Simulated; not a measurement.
# CH₅PSSi: one molecule under many settings, part 2 of 2

Gaussian basis; the settings change from run to run. Earlier steps stand in the parts before.

## (8) wB97X-V/pcseg-2

This run has a point charge of -1.00 e beside it, relativity set to none, high accuracy.

Input file in.yaml:

```yaml
crystal:
  periodic: [false, false, false]
  atoms:
    - {symbol: P, position_ang: [-1.696334, 1.103291, 0.538196]}
    - {symbol: Si, position_ang: [-0.209219, -0.553835, 0.313838]}
    - {symbol: C, position_ang: [1.553523, -0.151496, -0.030862]}
    - {symbol: S, position_ang: [0.753686, -0.996510, -1.487423]}
    - {symbol: H, position_ang: [-2.731791, 0.368264, -0.099843]}
    - {symbol: H, position_ang: [-1.273370, 1.729693, -0.663462]}
    - {symbol: H, position_ang: [-0.498536, -1.680452, 1.231412]}
    - {symbol: H, position_ang: [1.843918, 0.873738, -0.241107]}
    - {symbol: H, position_ang: [2.346422, -0.738994, 0.421951]}
basis:
  gaussian: {orbitals: pcseg-2, point_charges: [{charge: -1.00, position_ang: [5.817, -0.667, -0.834]}]}
hamiltonian: {xc: {name: wB97X-V}, pseudopotentials: {relativity: none}}
accuracy: high
output: {forces: true}
```

Launch:

```console
$ dft run in.yaml --threads 2 --pin off --events-out ev --progress --plain --max-ram 4352MiB
```

The log of the run:

```text
Functional definition: wB97X-V
  name "wB97X-V"
  cite "Mardirossian & Head-Gordon, Phys. Chem. Chem. Phys. 16, 9904 (2014) doi:10.1039/C3CP54374A"
  cite "Becke, J. Chem. Phys. 107, 8554 (1997) doi:10.1063/1.475007"
  cite "Vydrov & Van Voorhis, J. Chem. Phys. 133, 244103 (2010) doi:10.1063/1.3521275"
  parameter omega = 0.3/bohr
  parameter cx = 0.167
  parameter cx1 = 0.603
  parameter cx2 = 1.194
  parameter css0 = 0.556
  parameter css1 = -0.257
  parameter cos0 = 1.219
  parameter cos1 = -1.850
  parameter b = 6.0
  parameter c = 0.01
  exchange = spin_sum(e_x_unif_sr(omega)*poly(b97_u_x, 1 - cx, cx1, cx2)) + cx*exact_x_sr(omega) + exact_x_lr(omega)
  correlation = spin_sum(e_c_pw_same_spin*poly(b97_u_same, css0, css1))
      + integral(e_c_pw_opposite_spin*poly(b97_u_opposite, cos0, cos1)) + vv10(b, c)
3671 factors; integrals over basis functions are off by at most 1.3e-8 eV
486 factors; integrals over basis functions are off by at most 2.2e-9 eV
mean field evaluation 1: about -29115.2439 eV, gradient 2.9e1 eV
mean field evaluation 2: about -29116.1383 eV, gradient 2.3e1 eV
mean field evaluation 4: about -29117.4180 eV, gradient 9.9e-1 eV
mean field evaluation 8: about -29117.5489 eV, gradient 1.2e-1 eV
mean field evaluation 16: about -29117.5490 eV, gradient 2.2e-4 eV
mean field -29117.54900113 eV, -1070.0501892080 hartree, gradient 9.3e-8 eV, S^2 0.000000; 0 other end points of the search recorded, 0 dependent functions left out
the calculation of the forces begins
reference -29117.54900093 eV, -1070.0501892005 hartree; 28, 28 occupied and 174, 174 virtual orbitals, 3671 factors
Total energy: -29117.54900093 eV, -1070.0501892005 hartree
Atom 0 at    -1.696334     1.103291     0.538196 Å, force    -0.065860    -0.051287    -0.170368 eV/Å
Atom 1 at    -0.209219    -0.553835     0.313838 Å, force     0.418766    -0.141947    -0.139519 eV/Å
Atom 2 at     1.553523    -0.151496    -0.030862 Å, force    -0.140740    -0.007778     0.157808 eV/Å
Atom 3 at     0.753686    -0.996510    -1.487423 Å, force    -0.191280     0.075606     0.168001 eV/Å
Atom 4 at    -2.731791     0.368264    -0.099843 Å, force    -0.009485     0.066503     0.039743 eV/Å
Atom 5 at    -1.273370     1.729693    -0.663462 Å, force    -0.026762     0.002659     0.087773 eV/Å
Atom 6 at    -0.498536    -1.680452     1.231412 Å, force    -0.091283     0.058457    -0.007066 eV/Å
Atom 7 at     1.843918     0.873738    -0.241107 Å, force     0.078832    -0.076669    -0.048744 eV/Å
Atom 8 at     2.346422    -0.738994     0.421951 Å, force     0.107747     0.053476    -0.147155 eV/Å
Dipole moment:     0.283822     0.069791     0.174653 e Å
```

Wall time 1.7 min (2 threads of Arm Neoverse V1, shared host); peak memory 1.5 GiB.

Largest force 0.464 eV/Å, dipole 1.64 D.

## (9) LC-wPBE/STO-3G

Set apart from the defaults: charge +1, multiplicity 2, atoms shaken by 0.08 Å, density fitting with def2-universal-jkfit.

Input file in.yaml:

```yaml
crystal:
  periodic: [false, false, false]
  atoms:
    - {symbol: P, position_ang: [-1.567094, 1.114459, 0.433935]}
    - {symbol: Si, position_ang: [-0.287168, -0.619395, 0.347349]}
    - {symbol: C, position_ang: [1.498382, -0.089689, 0.083743]}
    - {symbol: S, position_ang: [0.689800, -1.046053, -1.385215]}
    - {symbol: H, position_ang: [-2.825040, 0.353349, -0.177101]}
    - {symbol: H, position_ang: [-1.279904, 1.639704, -0.647139]}
    - {symbol: H, position_ang: [-0.567311, -1.734469, 1.249374]}
    - {symbol: H, position_ang: [1.739489, 0.977023, -0.210349]}
    - {symbol: H, position_ang: [2.230075, -0.677283, 0.514205]}
basis:
  gaussian: {orbitals: STO-3G, fitting: {mean_field: def2-universal-jkfit}}
total_charge: 1
magnetization: {spin_polarized: true, initial_magnetization: 1}
hamiltonian: {xc: {name: LC-wPBE}}
output: {forces: true}
```

The command is unchanged.

The log of the run:

```text
Functional definition: LC-wPBE
  name "LC-wPBE"
  cite "Vydrov & Scuseria, J. Chem. Phys. 125, 234109 (2006) doi:10.1063/1.2409292"
  cite "Heyd & Scuseria, J. Chem. Phys. 120, 7274 (2004) doi:10.1063/1.1668634"
  cite "Ernzerhof & Perdew, J. Chem. Phys. 109, 3313 (1998) doi:10.1063/1.476928"
  cite "Perdew, Burke & Ernzerhof, Phys. Rev. Lett. 77, 3865 (1996) doi:10.1103/PhysRevLett.77.3865"
  parent pbe
  parameter omega = 0.4/bohr
  exchange = pbe_x_sr(omega) + exact_x_lr(omega)
  correlation = pbe_c
549 factors; integrals over basis functions are off by at most 8.7e-3 eV
549 factors; integrals over basis functions are off by at most 3.9e-7 eV
mean field evaluation 1: about -28769.8143 eV, gradient 1.5e1 eV
mean field evaluation 2: about -28770.7831 eV, gradient 1.5e1 eV
mean field evaluation 4: about -28772.5334 eV, gradient 1.9e0 eV
mean field evaluation 8: about -28772.7640 eV, gradient 3.3e-1 eV
mean field evaluation 16: about -28772.7841 eV, gradient 4.1e-3 eV
mean field -28772.78406496 eV, -1057.3803114939 hartree, gradient 2.7e-5 eV, S^2 0.755848; 2 other end points of the search recorded, 0 dependent functions left out
the calculation of the forces begins
reference -28772.78406497 eV, -1057.3803114941 hartree; 28, 27 occupied and 9, 10 virtual orbitals, 549 factors
Total energy: -28772.78406497 eV, -1057.3803114941 hartree
Atom 0 at    -1.567094     1.114459     0.433935 Å, force    -5.939842    -4.595528     4.752879 eV/Å
Atom 1 at    -0.287168    -0.619395     0.347349 Å, force    -0.245524     1.253708     3.256091 eV/Å
Atom 2 at     1.498382    -0.089689     0.083743 Å, force    -4.215644     1.287598    -2.535956 eV/Å
Atom 3 at     0.689800    -1.046053    -1.385215 Å, force     2.431653    -0.070593    -1.896762 eV/Å
Atom 4 at    -2.825040     0.353349    -0.177101 Å, force     3.111443     2.042637     1.646668 eV/Å
Atom 5 at    -1.279904     1.639704    -0.647139 Å, force     1.983567     2.782436    -6.290186 eV/Å
Atom 6 at    -0.567311    -1.734469     1.249374 Å, force     0.223997     0.219807    -0.496338 eV/Å
Atom 7 at     1.739489     0.977023    -0.210349 Å, force    -0.037613    -1.465916     0.458482 eV/Å
Atom 8 at     2.230075    -0.677283     0.514205 Å, force     2.687962    -1.454148     1.105122 eV/Å
Dipole moment:     0.160391    -0.314058    -0.219389 e Å
```

Run time: 2.2 s. Hardware: 2 threads of Arm Neoverse V1, shared host.

Largest force 8.888 eV/Å, ⟨S²⟩ 0.756.

## (10) CAM-B3LYP/cc-pVTZ-DK

Set apart from the defaults: charge -1, multiplicity 2, atoms shaken by 0.08 Å, high accuracy.

Input file in.yaml:

```yaml
crystal:
  periodic: [false, false, false]
  atoms:
    - {symbol: P, position_ang: [-1.774183, 1.220983, 0.689111]}
    - {symbol: Si, position_ang: [-0.138402, -0.496768, 0.239835]}
    - {symbol: C, position_ang: [1.611371, -0.260806, -0.113851]}
    - {symbol: S, position_ang: [0.831156, -0.989715, -1.593448]}
    - {symbol: H, position_ang: [-2.727365, 0.326802, -0.030456]}
    - {symbol: H, position_ang: [-1.129301, 1.703150, -0.523213]}
    - {symbol: H, position_ang: [-0.577542, -1.782930, 1.203275]}
    - {symbol: H, position_ang: [2.051254, 0.928987, -0.240436]}
    - {symbol: H, position_ang: [2.367893, -0.764768, 0.317150]}
basis:
  gaussian: {orbitals: cc-pVTZ-DK}
total_charge: -1
magnetization: {spin_polarized: true, initial_magnetization: 1}
hamiltonian: {xc: {name: CAM-B3LYP}}
accuracy: high
output: {forces: true}
```

The command is unchanged.

The log of the run:

```text
Functional definition: CAM-B3LYP
  name "CAM-B3LYP"
  cite "Yanai, Tew & Handy, Chem. Phys. Lett. 393, 51 (2004) doi:10.1016/j.cplett.2004.06.011"
  cite "Iikura, Tsuneda, Yanai & Hirao, J. Chem. Phys. 115, 3540 (2001) doi:10.1063/1.1383587"
  cite "Becke, Phys. Rev. A 38, 3098 (1988) doi:10.1103/PhysRevA.38.3098"
  cite "Lee, Yang & Parr, Phys. Rev. B 37, 785 (1988) doi:10.1103/PhysRevB.37.785"
  cite "Vosko, Wilk & Nusair, Can. J. Phys. 58, 1200 (1980) doi:10.1139/p80-159"
  parameter alpha = 0.19
  parameter beta = 0.46
  parameter omega = 0.33/bohr
  parameter ac = 0.81
  # Exact exchange under (alpha + beta erf(omega r))/r, Becke's under what is left of 1/r.
  exchange = (1 - alpha - beta)*b88_x + beta*b88_x_sr(omega) + alpha*exact_x + beta*exact_x_lr(omega)
  correlation = (1 - ac)*vwn5_c + ac*lyp_c
3565 factors; integrals over basis functions are off by at most 3.5e-9 eV
594 factors; integrals over basis functions are off by at most 2.5e-9 eV
mean field evaluation 1: about -29187.5246 eV, gradient 1.6e1 eV
mean field evaluation 2: about -29187.8528 eV, gradient 1.5e1 eV
mean field evaluation 4: about -29188.9275 eV, gradient 1.0e0 eV
mean field evaluation 8: about -29189.0880 eV, gradient 2.9e-1 eV
mean field evaluation 16: about -29189.0981 eV, gradient 2.2e-2 eV
mean field evaluation 32: about -29189.0982 eV, gradient 1.6e-5 eV
mean field -29189.09818516 eV, -1072.6795732231 hartree, gradient 9.1e-8 eV, S^2 0.760555; 4 other end points of the search recorded, 0 dependent functions left out
the calculation of the forces begins
reference -29189.09820656 eV, -1072.6795740097 hartree; 29, 28 occupied and 173, 174 virtual orbitals, 3565 factors
Total energy: -29189.09820656 eV, -1072.6795740097 hartree
Relativity: scalar
Atom 0 at    -1.774183     1.220983     0.689111 Å, force    -0.692446     0.371297    -0.560174 eV/Å
Atom 1 at    -0.138402    -0.496768     0.239835 Å, force    -3.183242    -1.770901     1.363578 eV/Å
Atom 2 at     1.611371    -0.260806    -0.113851 Å, force     0.197819     5.368105    -1.345252 eV/Å
Atom 3 at     0.831156    -0.989715    -1.593448 Å, force     1.466569    -0.623548    -1.554209 eV/Å
Atom 4 at    -2.727365     0.326802    -0.030456 Å, force     0.846483     0.740421     0.617675 eV/Å
Atom 5 at    -1.129301     1.703150    -0.523213 Å, force    -0.523607     0.113970     0.429598 eV/Å
Atom 6 at    -0.577542    -1.782930     1.203275 Å, force     0.920035     0.946438    -0.424388 eV/Å
Atom 7 at     2.051254     0.928987    -0.240436 Å, force    -1.417578    -3.148519     0.178610 eV/Å
Atom 8 at     2.367893    -0.764768     0.317150 Å, force     2.385968    -1.997264     1.294563 eV/Å
Dipole moment:     0.395683     0.034809    -0.010617 e Å
```

Wall time 69 s (2 threads of Arm Neoverse V1, shared host); peak memory 1.7 GiB.

Largest force 5.538 eV/Å, ⟨S²⟩ 0.761.

## (11) All runs side by side

| level | charge | multiplicity | geometry | functions | energy (eV) | time |
| --- | --- | --- | --- | --- | --- | --- |
| rPW86-PBE/pcseg-2 | 0 | 1 | relaxed | 202 | -29152.123 | 9.5 s |
| BLYP/def2-TZVPP | 0 | 1 | scaled | 227 | -29120.793 | 4.5 s |
| r2SCANh/def2-mTZVPP | -1 | 2 | scaled, point charge | 125 | -29118.050 | 21 s |
| SVWN5/aug-cc-pVDZ | -1 | 2 | scaled | 149 | -29006.674 | 32 s |
| wB97X/aug-cc-pVDZ | 0 | 1 | relaxed | 149 | -29119.888 | 53 s |
| HSE06/ANO-RCC-VTZP | 1 | 2 | relaxed | 202 | -29084.718 | 27 s |
| wB97X-V/pcseg-2 | 0 | 1 | relaxed, point charge | 202 | -29117.549 | 1.7 min |
| LC-wPBE/STO-3G | 1 | 2 | shaken | 37 | -28772.784 | 2.2 s |
| CAM-B3LYP/cc-pVTZ-DK | -1 | 2 | shaken | 202 | -29189.098 | 69 s |

## (12) What came out

What follows sums up all 2 parts.

| quantity | value |
| --- | --- |
| runs | 9 |
| quickest | LC-wPBE/STO-3G, 2.2 s |
| slowest | wB97X-V/pcseg-2, 1.7 min |
| spread of total energies, same state and geometry | 32.2 eV |
| dipole, same state and geometry | 1.21 to 1.27 D |

What this shows: wB97X-V/pcseg-2 took 47 times as long as LC-wPBE/STO-3G. The jobs differ in tasks and options as well as level. Total energies at one charge and spin differ by 32 eV between levels, so only differences within one level mean anything. At the PBE0-D4/def2-TZVP geometry and in the same state, runs without warnings or point charges leave forces up to 0.73 eV/Å (rPW86-PBE/pcseg-2), against 3.5 eV/Å where the atoms were moved.
